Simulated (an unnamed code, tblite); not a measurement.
**Cr octamethylporphyrin (C₂₈H₂₈CrN₄): spin-state energies by level**

Is the quintet the ground state of Cr octamethylporphyrin (C₂₈H₂₈CrN₄)? Other spin states are computed and compared level by level.

Computed with the unnamed code, Gaussian basis. Level: as each input shows.

Levels to be run: triplet, relaxed (GFN1-xTB, GFN2-xTB, PBE0-D4/def2-SVP, PBE-D4/def2-SVP, r2SCAN-D4/def2-SVP, ωB97X-V/def2-SVP, HSE06-D4/def2-SVP, BHLYP-D4/def2-SVP, PBE+5HF/def2-SVP, PBE+10HF/def2-SVP, PBE+15HF/def2-SVP, PBE+35HF/def2-SVP, PBE+50HF/def2-SVP, HF/STO-3G); the quintet's energies come from earlier runs.

**1. The geometry**

The quintet was relaxed beforehand with r2SCAN-D4/def2-SVP.

61 atoms, charge 0, spin multiplicity 5.

Atoms are counted from 1 here; the program's logs count them from 0.

Bond lengths: C1–C2 1.492 Å, C1–H33 1.099 Å, C1–H34 1.103 Å, C1–H35 1.103 Å, C2–C3 1.378 Å, C2–C19 1.452 Å, C3–C4 1.492 Å, C3–C5 1.452 Å, C4–H36 1.103 Å, C4–H37 1.103 Å, C4–H38 1.099 Å, C5–C6 1.395 Å, C5–N20 1.374 Å, C6–C7 1.395 Å, C6–H39 1.093 Å, C7–N8 1.374 Å, C7–C31 1.452 Å, N8–C9 1.374 Å and more. Angles: C2–C1–H33 111.6°, C2–C1–H34 111.6°, C2–C1–H35 111.6°, H33–C1–H34 107.5°, H33–C1–H35 107.5°, H34–C1–H35 106.9°, C1–C2–C3 129.0°, C1–C2–C19 124.6°, C3–C2–C19 106.4°, C2–C3–C4 129.0°, C2–C3–C5 106.4°, C4–C3–C5 124.6°, C3–C4–H36 111.6°, C3–C4–H37 111.6°, C3–C4–H38 111.6°, H36–C4–H37 106.9°, H36–C4–H38 107.5°, H37–C4–H38 107.5° and more.

Formally the metal is d4. No spin-orbit coupling is included.

**2. Relaxing the triplet**

File in.yaml:

```yaml
crystal:
  periodic: [false, false, false]
  atoms:
    - {symbol: C, position_ang: [-2.669307, 4.980812, -0.014914]}
    - {symbol: C, position_ang: [-1.519376, 4.030174, -0.010095]}
    - {symbol: C, position_ang: [-0.168957, 4.303521, -0.011335]}
    - {symbol: C, position_ang: [0.520775, 5.626520, -0.017621]}
    - {symbol: C, position_ang: [0.509186, 3.020134, -0.005362]}
    - {symbol: C, position_ang: [1.894726, 2.857404, -0.001687]}
    - {symbol: C, position_ang: [2.583501, 1.644232, 0.003180]}
    - {symbol: N, position_ang: [1.993232, 0.403520, 0.001789]}
    - {symbol: C, position_ang: [3.019535, -0.509979, 0.004656]}
    - {symbol: C, position_ang: [2.856791, -1.895524, 0.001275]}
    - {symbol: C, position_ang: [1.643608, -2.584273, -0.002963]}
    - {symbol: N, position_ang: [0.402902, -1.993995, -0.001183]}
    - {symbol: C, position_ang: [-0.510607, -3.020285, -0.003803]}
    - {symbol: C, position_ang: [-1.896145, -2.857557, 0.000223]}
    - {symbol: C, position_ang: [-2.584923, -1.644382, 0.004839]}
    - {symbol: N, position_ang: [-1.994687, -0.403660, 0.002599]}
    - {symbol: C, position_ang: [-3.021024, 0.509832, 0.005607]}
    - {symbol: C, position_ang: [-2.858235, 1.895365, 0.001371]}
    - {symbol: C, position_ang: [-1.645028, 2.584092, -0.003758]}
    - {symbol: N, position_ang: [-0.404315, 1.993831, -0.001984]}
    - {symbol: C, position_ang: [-4.304393, -0.168336, 0.011624]}
    - {symbol: C, position_ang: [-5.627412, 0.521357, 0.017564]}
    - {symbol: C, position_ang: [-4.031007, -1.518763, 0.011133]}
    - {symbol: C, position_ang: [-4.981637, -2.668704, 0.016290]}
    - {symbol: C, position_ang: [0.167507, -4.303686, -0.009226]}
    - {symbol: C, position_ang: [-0.522252, -5.626677, -0.014649]}
    - {symbol: C, position_ang: [1.517930, -4.030361, -0.008398]}
    - {symbol: C, position_ang: [2.667873, -4.980994, -0.012678]}
    - {symbol: C, position_ang: [4.302923, 0.168152, 0.009592]}
    - {symbol: C, position_ang: [5.625924, -0.521585, 0.014962]}
    - {symbol: C, position_ang: [4.029585, 1.518582, 0.008746]}
    - {symbol: C, position_ang: [4.980254, 2.668496, 0.012898]}
    - {symbol: H, position_ang: [-2.329228, 6.026187, -0.016541]}
    - {symbol: H, position_ang: [-3.309666, 4.838892, -0.902108]}
    - {symbol: H, position_ang: [-3.313545, 4.843083, 0.870090]}
    - {symbol: H, position_ang: [1.162503, 5.754230, 0.870753]}
    - {symbol: H, position_ang: [1.171240, 5.740728, -0.901404]}
    - {symbol: H, position_ang: [-0.199012, 6.457351, -0.027533]}
    - {symbol: H, position_ang: [2.498776, 3.768092, -0.002661]}
    - {symbol: H, position_ang: [3.767475, -2.499592, 0.001723]}
    - {symbol: H, position_ang: [-2.500173, -3.768264, -0.000065]}
    - {symbol: H, position_ang: [-3.768858, 2.499523, 0.001856]}
    - {symbol: H, position_ang: [-6.458264, -0.198468, 0.019199]}
    - {symbol: H, position_ang: [-5.745196, 1.165900, 0.905245]}
    - {symbol: H, position_ang: [-5.751516, 1.169037, -0.866947]}
    - {symbol: H, position_ang: [-6.026969, -2.328660, 0.027297]}
    - {symbol: H, position_ang: [-4.850273, -3.308298, -0.873091]}
    - {symbol: H, position_ang: [-4.833401, -3.313685, 0.899042]}
    - {symbol: H, position_ang: [0.197517, -6.457528, -0.023849]}
    - {symbol: H, position_ang: [-1.172590, -5.741498, -0.898452]}
    - {symbol: H, position_ang: [-1.164134, -5.753724, 0.873708]}
    - {symbol: H, position_ang: [3.307884, -4.840043, -0.900275]}
    - {symbol: H, position_ang: [3.312443, -4.842267, 0.871929]}
    - {symbol: H, position_ang: [2.327830, -6.026384, -0.013015]}
    - {symbol: H, position_ang: [5.748888, -1.170644, -0.868688]}
    - {symbol: H, position_ang: [5.744824, -1.164749, 0.903507]}
    - {symbol: H, position_ang: [6.456804, 0.198211, 0.014452]}
    - {symbol: H, position_ang: [4.833281, 3.313227, 0.896045]}
    - {symbol: H, position_ang: [6.025594, 2.328427, 0.022324]}
    - {symbol: H, position_ang: [4.847651, 3.308332, -0.876116]}
    - {symbol: Cr, position_ang: [-0.000727, -0.000076, 0.000284]}
basis:
  gaussian: {orbitals: def2-SVP, fitting: {mean_field: def2-universal-jkfit}}
magnetization: {spin_polarized: true, initial_magnetization: 2}
hamiltonian: {xc: r2scan, dispersion: d4}
scf: {lower_state_search: "off"}
output: {orbitals: {seedname: orbitals}}
relax: {f_tol: 0.03, max_steps: 70}
```

On the command line:

```bash
$ dft run in.yaml --threads 2 --pin off --events-out ev --progress --plain --max-ram 22528MiB --backend cuda --devices 0, --max-vram 18GiB
```

What it wrote, cut to the lines that bear on the results:

```text
Functional definition: r2SCAN
  name "r2SCAN"
  cite "Furness, Kaplan, Ning, Perdew & Sun, J. Phys. Chem. Lett. 11, 8208 (2020) doi:10.1021/acs.jpclett.0c02405"
  cite "Furness, Kaplan, Ning, Perdew & Sun, J. Phys. Chem. Lett. 11, 9248 (2020) doi:10.1021/acs.jpclett.0c03077"
  parent r2scan
[...]
3176 factors; integrals over basis functions are off by at most 2.3e-1 eV
[...]
mean field -63829.09295440 eV, -2345.6759011610 hartree, gradient 2.8e-6 eV, S^2 3.012622; 0 other end points of the search recorded, 0 dependent functions left out
[...]
reference -63829.09299233 eV, -2345.6759025550 hartree; 125, 123 occupied and 494, 496 virtual orbitals, 3176 factors
relax step   1: F+E_penalty+E_count = -63829.94110843 eV  Δ(F+E_penalty+E_count) = +0.000e0 eV  max|allowed force component| = 1.204e-1 eV/Å  Δτ_max = 0.0000 Å  (83 SCF iters, accepted)
[...]
relax step   2: F+E_penalty+E_count = -63829.94222922 eV  Δ(F+E_penalty+E_count) = -1.121e-3 eV  max|allowed force component| = 5.552e-2 eV/Å  Δτ_max = 0.0033 Å  (26 SCF iters, accepted)
[...]
relax step   3: F+E_penalty+E_count = -63829.94248593 eV  Δ(F+E_penalty+E_count) = -2.567e-4 eV  max|allowed force component| = 5.478e-3 eV/Å  Δτ_max = 0.0040 Å  (25 SCF iters, accepted)
Total energy: -63829.94252385 eV, -2345.7071222624 hartree
Atom 0 at    -2.668699     4.977001    -0.011742 Å, force     0.000001     0.000351     0.000097 eV/Å
[...]
Atom 46 at    -4.844209    -3.308154    -0.875630 Å, force     0.000192     0.000029     0.000146 eV/Å
Atom 47 at    -4.831636    -3.312347     0.896613 Å, force    -0.000198     0.000141     0.000071 eV/Å
Atom 48 at     0.196607    -6.453811    -0.017710 Å, force    -0.000079    -0.000182     0.000363 eV/Å
Atom 49 at    -1.172504    -5.739356    -0.895106 Å, force     0.000165    -0.000124    -0.000033 eV/Å
Atom 50 at    -1.165856    -5.748283     0.877151 Å, force    -0.000031     0.000192    -0.000080 eV/Å
Atom 51 at     3.307747    -4.835996    -0.897072 Å, force     0.000022     0.000044     0.000276 eV/Å
Atom 52 at     3.311133    -4.838579     0.875214 Å, force    -0.000156    -0.000039     0.000244 eV/Å
Atom 53 at     2.327275    -6.022567    -0.010690 Å, force     0.000128    -0.000166    -0.000090 eV/Å
Atom 54 at     5.744962    -1.170519    -0.872685 Å, force    -0.000029     0.000163    -0.000275 eV/Å
Atom 55 at     5.741036    -1.166570     0.899598 Å, force    -0.000036    -0.000027    -0.000325 eV/Å
Atom 56 at     6.453025     0.197250     0.011894 Å, force     0.000202    -0.000056     0.000117 eV/Å
Atom 57 at     4.831207     3.312087     0.893405 Å, force     0.000155    -0.000135     0.000043 eV/Å
Atom 58 at     6.021734     2.327915     0.016602 Å, force     0.000133     0.000144    -0.000368 eV/Å
Atom 59 at     4.841768     3.308068    -0.878851 Å, force    -0.000150    -0.000038     0.000110 eV/Å
Atom 60 at    -0.000719    -0.000088     0.000246 Å, force    -0.000005     0.000005    -0.000016 eV/Å
Dipole moment:    -0.000000    -0.000002    -0.000035 e Å
Checks for a lower state left out: stability, starts, cluster_reference, orbital_swaps, neighbouring_geometries, increment
```

Wall time 29 s (1 × H100 (card shared with other runs) with 2 threads of AMD EPYC 7R13, shared host); peak host memory 1.3 GiB.

Along the way:

```csv
step,energy from step 1 (eV),largest force component (eV/Å)
1,0.0000,0.1204
2,-0.0011,0.0555
3,-0.0014,0.0055
```

Close pairs (by a distance rule), those that changed most:

```csv
bond,before (Å),after (Å),change (Å)
N8–Cr61,2.034,2.029,-0.005
N16–Cr61,2.034,2.029,-0.005
N12–Cr61,2.034,2.029,-0.005
N20–Cr61,2.034,2.029,-0.005
C18–C19,1.395,1.394,-0.001
C9–C10,1.395,1.394,-0.001
C14–C15,1.395,1.394,-0.001
C17–C18,1.395,1.394,-0.001
```

**3. Triplet, first pass, PBE-D4/def2-SVP**

start.molden holds the orbitals of an earlier run on this state, given as this run's starting guess.

File in.yaml:

```yaml
crystal:
  periodic: [false, false, false]
  atoms:
    - {symbol: C, position_ang: [-2.668699, 4.977001, -0.011742]}
    - {symbol: C, position_ang: [-1.518584, 4.026619, -0.008023]}
    - {symbol: C, position_ang: [-0.168290, 4.299934, -0.009156]}
    - {symbol: C, position_ang: [0.521696, 5.622773, -0.013993]}
    - {symbol: C, position_ang: [0.509220, 3.016926, -0.004432]}
    - {symbol: C, position_ang: [1.894030, 2.856358, -0.001523]}
    - {symbol: C, position_ang: [2.580499, 1.643000, 0.002345]}
    - {symbol: N, position_ang: [1.987964, 0.402445, 0.001282]}
    - {symbol: C, position_ang: [3.016295, -0.510027, 0.003540]}
    - {symbol: C, position_ang: [2.855726, -1.894839, 0.000970]}
    - {symbol: C, position_ang: [1.642367, -2.581308, -0.002214]}
    - {symbol: N, position_ang: [0.401813, -1.988773, -0.000845]}
    - {symbol: C, position_ang: [-0.510661, -3.017102, -0.002686]}
    - {symbol: C, position_ang: [-1.895469, -2.856533, 0.000667]}
    - {symbol: C, position_ang: [-2.581936, -1.643172, 0.004242]}
    - {symbol: N, position_ang: [-1.989403, -0.402619, 0.002278]}
    - {symbol: C, position_ang: [-3.017737, 0.509853, 0.004530]}
    - {symbol: C, position_ang: [-2.857166, 1.894661, 0.001103]}
    - {symbol: C, position_ang: [-1.643806, 2.581127, -0.002971]}
    - {symbol: N, position_ang: [-0.403251, 1.988595, -0.001735]}
    - {symbol: C, position_ang: [-4.300744, -0.167656, 0.009338]}
    - {symbol: C, position_ang: [-5.623581, 0.522334, 0.014004]}
    - {symbol: C, position_ang: [-4.027428, -1.517949, 0.009155]}
    - {symbol: C, position_ang: [-4.977808, -2.668065, 0.013037]}
    - {symbol: C, position_ang: [0.166846, -4.300116, -0.006921]}
    - {symbol: C, position_ang: [-0.523143, -5.622956, -0.010820]}
    - {symbol: C, position_ang: [1.517140, -4.026804, -0.006361]}
    - {symbol: C, position_ang: [2.667254, -4.977187, -0.009889]}
    - {symbol: C, position_ang: [4.299307, 0.167482, 0.007346]}
    - {symbol: C, position_ang: [5.622147, -0.522504, 0.011730]}
    - {symbol: C, position_ang: [4.025993, 1.517775, 0.006674]}
    - {symbol: C, position_ang: [4.976376, 2.667892, 0.009595]}
    - {symbol: H, position_ang: [-2.328719, 6.022379, -0.013650]}
    - {symbol: H, position_ang: [-3.309679, 4.835030, -0.898446]}
    - {symbol: H, position_ang: [-3.312093, 4.839177, 0.873839]}
    - {symbol: H, position_ang: [1.164426, 5.748717, 0.873882]}
    - {symbol: H, position_ang: [1.171041, 5.738560, -0.898369]}
    - {symbol: H, position_ang: [-0.198055, 6.453623, -0.021439]}
    - {symbol: H, position_ang: [2.498064, 3.766973, -0.002367]}
    - {symbol: H, position_ang: [3.766342, -2.498870, 0.001322]}
    - {symbol: H, position_ang: [-2.499502, -3.767148, 0.000569]}
    - {symbol: H, position_ang: [-3.767775, 2.498703, 0.001472]}
    - {symbol: H, position_ang: [-6.454457, -0.197420, 0.015964]}
    - {symbol: H, position_ang: [-5.741621, 1.167644, 0.901074]}
    - {symbol: H, position_ang: [-5.747243, 1.169108, -0.871208]}
    - {symbol: H, position_ang: [-6.023158, -2.328088, 0.021253]}
    - {symbol: H, position_ang: [-4.844209, -3.308154, -0.875630]}
    - {symbol: H, position_ang: [-4.831636, -3.312347, 0.896613]}
    - {symbol: H, position_ang: [0.196607, -6.453811, -0.017710]}
    - {symbol: H, position_ang: [-1.172504, -5.739356, -0.895106]}
    - {symbol: H, position_ang: [-1.165856, -5.748283, 0.877151]}
    - {symbol: H, position_ang: [3.307747, -4.835996, -0.897072]}
    - {symbol: H, position_ang: [3.311133, -4.838579, 0.875214]}
    - {symbol: H, position_ang: [2.327275, -6.022567, -0.010690]}
    - {symbol: H, position_ang: [5.744962, -1.170519, -0.872685]}
    - {symbol: H, position_ang: [5.741036, -1.166570, 0.899598]}
    - {symbol: H, position_ang: [6.453025, 0.197250, 0.011894]}
    - {symbol: H, position_ang: [4.831207, 3.312087, 0.893405]}
    - {symbol: H, position_ang: [6.021734, 2.327915, 0.016602]}
    - {symbol: H, position_ang: [4.841768, 3.308068, -0.878851]}
    - {symbol: Cr, position_ang: [-0.000719, -0.000088, 0.000246]}
basis:
  gaussian: {orbitals: def2-SVP, fitting: {mean_field: def2-universal-jkfit}, initial_orbitals: start.molden}
magnetization: {spin_polarized: true, initial_magnetization: 2}
hamiltonian: {xc: pbe, dispersion: d4}
output: {orbitals: {seedname: orbitals}}
```

The command is unchanged.

What it wrote, cut to the lines that bear on the results:

```text
Functional definition: PBE
  name "PBE"
  cite "Perdew, Burke & Ernzerhof, Phys. Rev. Lett. 77, 3865 (1996) doi:10.1103/PhysRevLett.77.3865"
  parent pbe
[...]
3176 factors; integrals over basis functions are off by at most 2.3e-1 eV
[...]
mean field -63798.87153298 eV, -2344.5652844086 hartree, gradient 9.6e-6 eV, S^2 3.012726; 12 other end points of the search recorded, 0 dependent functions left out
reference -63798.87163285 eV, -2344.5652880787 hartree; 125, 123 occupied and 494, 496 virtual orbitals, 3176 factors
Total energy: -63801.65565263 eV, -2344.6675989187 hartree
```

Wall time 56 s (1 × H100 (card shared with other runs) with 2 threads of AMD EPYC 7R13, shared host); peak host memory 2 GiB.

Report: HOMO -3.39 eV, LUMO -3.28 eV (over both spins); ⟨S²⟩ 3.013 (pure: 2.00); the next solution that the search met lies 0.061 eV higher. Doubts: spin contamination.

**4. Triplet, GFN1-xTB**

Tight binding, by tblite at 300 K electronic temperature and without a spin-polarisation term:

```python
tblite.interface.Calculator('GFN1-xTB', numbers, positions, charge=0, uhf=2).singlepoint()
```

Energy -2421.9717 eV.

**5. Triplet, GFN2-xTB**

Tight binding, by tblite at 300 K electronic temperature and without a spin-polarisation term:

```python
tblite.interface.Calculator('GFN2-xTB', numbers, positions, charge=0, uhf=2).singlepoint()
```

Energy -2397.3633 eV.

**6. Triplet, PBE0-D4/def2-SVP**

in.yaml: that of step 3 with these lines changed.

```diff
@@ -67,3 +67,4 @@
 magnetization: {spin_polarized: true, initial_magnetization: 2}
-hamiltonian: {xc: pbe, dispersion: d4}
+hamiltonian: {xc: pbe0, dispersion: d4}
+scf: {omitted_lower_state_checks: [starts]}
 output: {orbitals: {seedname: orbitals}}
```

Launched as before.

What it wrote, cut to the lines that bear on the results:

```text
Functional definition: PBE0
  name "PBE0"
  cite "Adamo & Barone, J. Chem. Phys. 110, 6158 (1999) doi:10.1063/1.478522"
  cite "Perdew, Burke & Ernzerhof, Phys. Rev. Lett. 77, 3865 (1996) doi:10.1103/PhysRevLett.77.3865"
  parent pbe
[...]
3176 factors; integrals over basis functions are off by at most 2.3e-1 eV
[...]
mean field -63802.56370342 eV, -2344.7009691696 hartree, gradient 4.4e-6 eV, S^2 3.012884; 0 other end points of the search recorded, 0 dependent functions left out
reference -63802.56378154 eV, -2344.7009720405 hartree; 125, 123 occupied and 494, 496 virtual orbitals, 3176 factors
Total energy: -63804.98836646 eV, -2344.7900738929 hartree
Checks for a lower state left out: starts
```

It took 39 s on 1 × H100 (card shared with other runs) with 2 threads of AMD EPYC 7R13, shared host; peak host memory 1.4 GiB.

HOMO -4.87 eV, LUMO -2.15 eV (over both spins); ⟨S²⟩ 3.013 (pure: 2.00). Doubts: spin contamination.

**7. Triplet, PBE-D4/def2-SVP**

in.yaml: that of step 6 with these lines changed.

```diff
@@ -67,3 +67,3 @@
 magnetization: {spin_polarized: true, initial_magnetization: 2}
-hamiltonian: {xc: pbe0, dispersion: d4}
+hamiltonian: {xc: pbe, dispersion: d4}
 scf: {omitted_lower_state_checks: [starts]}
```

Same command.

What it wrote, cut to the lines that bear on the results:

```text
Functional definition: PBE
  name "PBE"
  cite "Perdew, Burke & Ernzerhof, Phys. Rev. Lett. 77, 3865 (1996) doi:10.1103/PhysRevLett.77.3865"
  parent pbe
[...]
3176 factors; integrals over basis functions are off by at most 2.3e-1 eV
[...]
mean field -63798.87153298 eV, -2344.5652844086 hartree, gradient 4.0e-6 eV, S^2 3.012726; 1 other end points of the search recorded, 0 dependent functions left out
reference -63798.87163285 eV, -2344.5652880787 hartree; 125, 123 occupied and 494, 496 virtual orbitals, 3176 factors
Total energy: -63801.65565263 eV, -2344.6675989187 hartree
Checks for a lower state left out: starts
```

Wall time 34 s (1 × H100 (card shared with other runs) with 2 threads of AMD EPYC 7R13, shared host); peak host memory 1.4 GiB.

From the report: HOMO -3.39 eV, LUMO -3.28 eV (over both spins); ⟨S²⟩ 3.013 (pure: 2.00); the next solution that the search met lies 0.061 eV higher. Doubts: spin contamination.

**8. Triplet, r2SCAN-D4/def2-SVP**

in.yaml: that of step 7 with these lines changed.

```diff
@@ -67,3 +67,3 @@
 magnetization: {spin_polarized: true, initial_magnetization: 2}
-hamiltonian: {xc: pbe, dispersion: d4}
+hamiltonian: {xc: r2scan, dispersion: d4}
 scf: {omitted_lower_state_checks: [starts]}
```

Launched as before.

What it wrote, cut to the lines that bear on the results:

```text
Functional definition: r2SCAN
  name "r2SCAN"
  cite "Furness, Kaplan, Ning, Perdew & Sun, J. Phys. Chem. Lett. 11, 8208 (2020) doi:10.1021/acs.jpclett.0c02405"
  cite "Furness, Kaplan, Ning, Perdew & Sun, J. Phys. Chem. Lett. 11, 9248 (2020) doi:10.1021/acs.jpclett.0c03077"
  parent r2scan
[...]
3176 factors; integrals over basis functions are off by at most 2.3e-1 eV
[...]
mean field -63829.09336799 eV, -2345.6759163601 hartree, gradient 4.8e-6 eV, S^2 3.012978; 0 other end points of the search recorded, 0 dependent functions left out
reference -63829.09340590 eV, -2345.6759177534 hartree; 125, 123 occupied and 494, 496 virtual orbitals, 3176 factors
Total energy: -63829.94252385 eV, -2345.7071222624 hartree
Checks for a lower state left out: starts
```

Run time: 24 s. Hardware: 1 × H100 (card shared with other runs) with 2 threads of AMD EPYC 7R13, shared host; peak host memory 1.7 GiB.

Report: HOMO -3.64 eV, LUMO -2.66 eV (over both spins); ⟨S²⟩ 3.013 (pure: 2.00). Doubts: spin contamination.

**9. Triplet, ωB97X-V/def2-SVP**

in.yaml: that of step 8 with these lines changed.

```diff
@@ -67,3 +67,3 @@
 magnetization: {spin_polarized: true, initial_magnetization: 2}
-hamiltonian: {xc: r2scan, dispersion: d4}
+hamiltonian: {xc: {name: wB97X-V}}
 scf: {omitted_lower_state_checks: [starts]}
```

Launched as before.

What it wrote, cut to the lines that bear on the results:

```text
Functional definition: wB97X-V
  name "wB97X-V"
  cite "Mardirossian & Head-Gordon, Phys. Chem. Chem. Phys. 16, 9904 (2014) doi:10.1039/C3CP54374A"
  cite "Becke, J. Chem. Phys. 107, 8554 (1997) doi:10.1063/1.475007"
  cite "Vydrov & Van Voorhis, J. Chem. Phys. 133, 244103 (2010) doi:10.1063/1.3521275"
[...]
      + integral(e_c_pw_opposite_spin*poly(b97_u_opposite, cos0, cos1)) + vv10(b, c)
[...]
3176 factors; integrals over basis functions are off by at most 2.3e-1 eV
3176 factors; integrals over basis functions are off by at most 3.8e-7 eV
[...]
mean field -63835.94236622 eV, -2345.9276124027 hartree, gradient 6.6e-6 eV, S^2 3.010851; 0 other end points of the search recorded, 0 dependent functions left out
reference -63835.94236227 eV, -2345.9276122577 hartree; 125, 123 occupied and 494, 496 virtual orbitals, 3176 factors
Total energy: -63835.94236227 eV, -2345.9276122577 hartree
Checks for a lower state left out: starts
```

It took 65 s on 1 × H100 (card shared with other runs) with 2 threads of AMD EPYC 7R13, shared host; peak host memory 2 GiB.

Report: HOMO -6.43 eV, LUMO -0.74 eV (over both spins); ⟨S²⟩ 3.011 (pure: 2.00). Doubts: spin contamination.

**10. Triplet, HSE06-D4/def2-SVP**

in.yaml: that of step 9 with these lines changed.

```diff
@@ -67,3 +67,3 @@
 magnetization: {spin_polarized: true, initial_magnetization: 2}
-hamiltonian: {xc: {name: wB97X-V}}
+hamiltonian: {xc: hse06, dispersion: d4}
 scf: {omitted_lower_state_checks: [starts]}
```

Launched as before.

What it wrote, cut to the lines that bear on the results:

```text
Functional definition: HSE06
  name "HSE06"
  cite "Heyd, Scuseria & Ernzerhof, J. Chem. Phys. 118, 8207 (2003) doi:10.1063/1.1564060"
  cite "Krukau, Vydrov, Izmaylov & Scuseria, J. Chem. Phys. 125, 224106 (2006) doi:10.1063/1.2404663"
  cite "Heyd & Scuseria, J. Chem. Phys. 120, 7274 (2004) doi:10.1063/1.1668634"
  cite "Ernzerhof & Perdew, J. Chem. Phys. 109, 3313 (1998) doi:10.1063/1.476928"
  cite "Perdew, Burke & Ernzerhof, Phys. Rev. Lett. 77, 3865 (1996) doi:10.1103/PhysRevLett.77.3865"
  parent pbe
[...]
  # The whole range is PBE's own exchange, as in plane waves. The composition of these papers is wPBEh.
[...]
3176 factors; integrals over basis functions are off by at most 2.3e-1 eV
3176 factors; integrals over basis functions are off by at most 1.8e-7 eV
[...]
mean field -63800.47485644 eV, -2344.6242054589 hartree, gradient 4.9e-6 eV, S^2 3.013110; 0 other end points of the search recorded, 0 dependent functions left out
reference -63800.47496045 eV, -2344.6242092812 hartree; 125, 123 occupied and 494, 496 virtual orbitals, 3176 factors
Total energy: -63802.74912320 eV, -2344.7077832211 hartree
Checks for a lower state left out: starts
```

Run time: 16 s. Hardware: 1 × H100 (card shared with other runs) with 2 threads of AMD EPYC 7R13, shared host; peak host memory 1.4 GiB.

From the report: HOMO -4.45 eV, LUMO -2.46 eV (over both spins); ⟨S²⟩ 3.013 (pure: 2.00). Doubts: spin contamination.

[end of part 1 of 2]
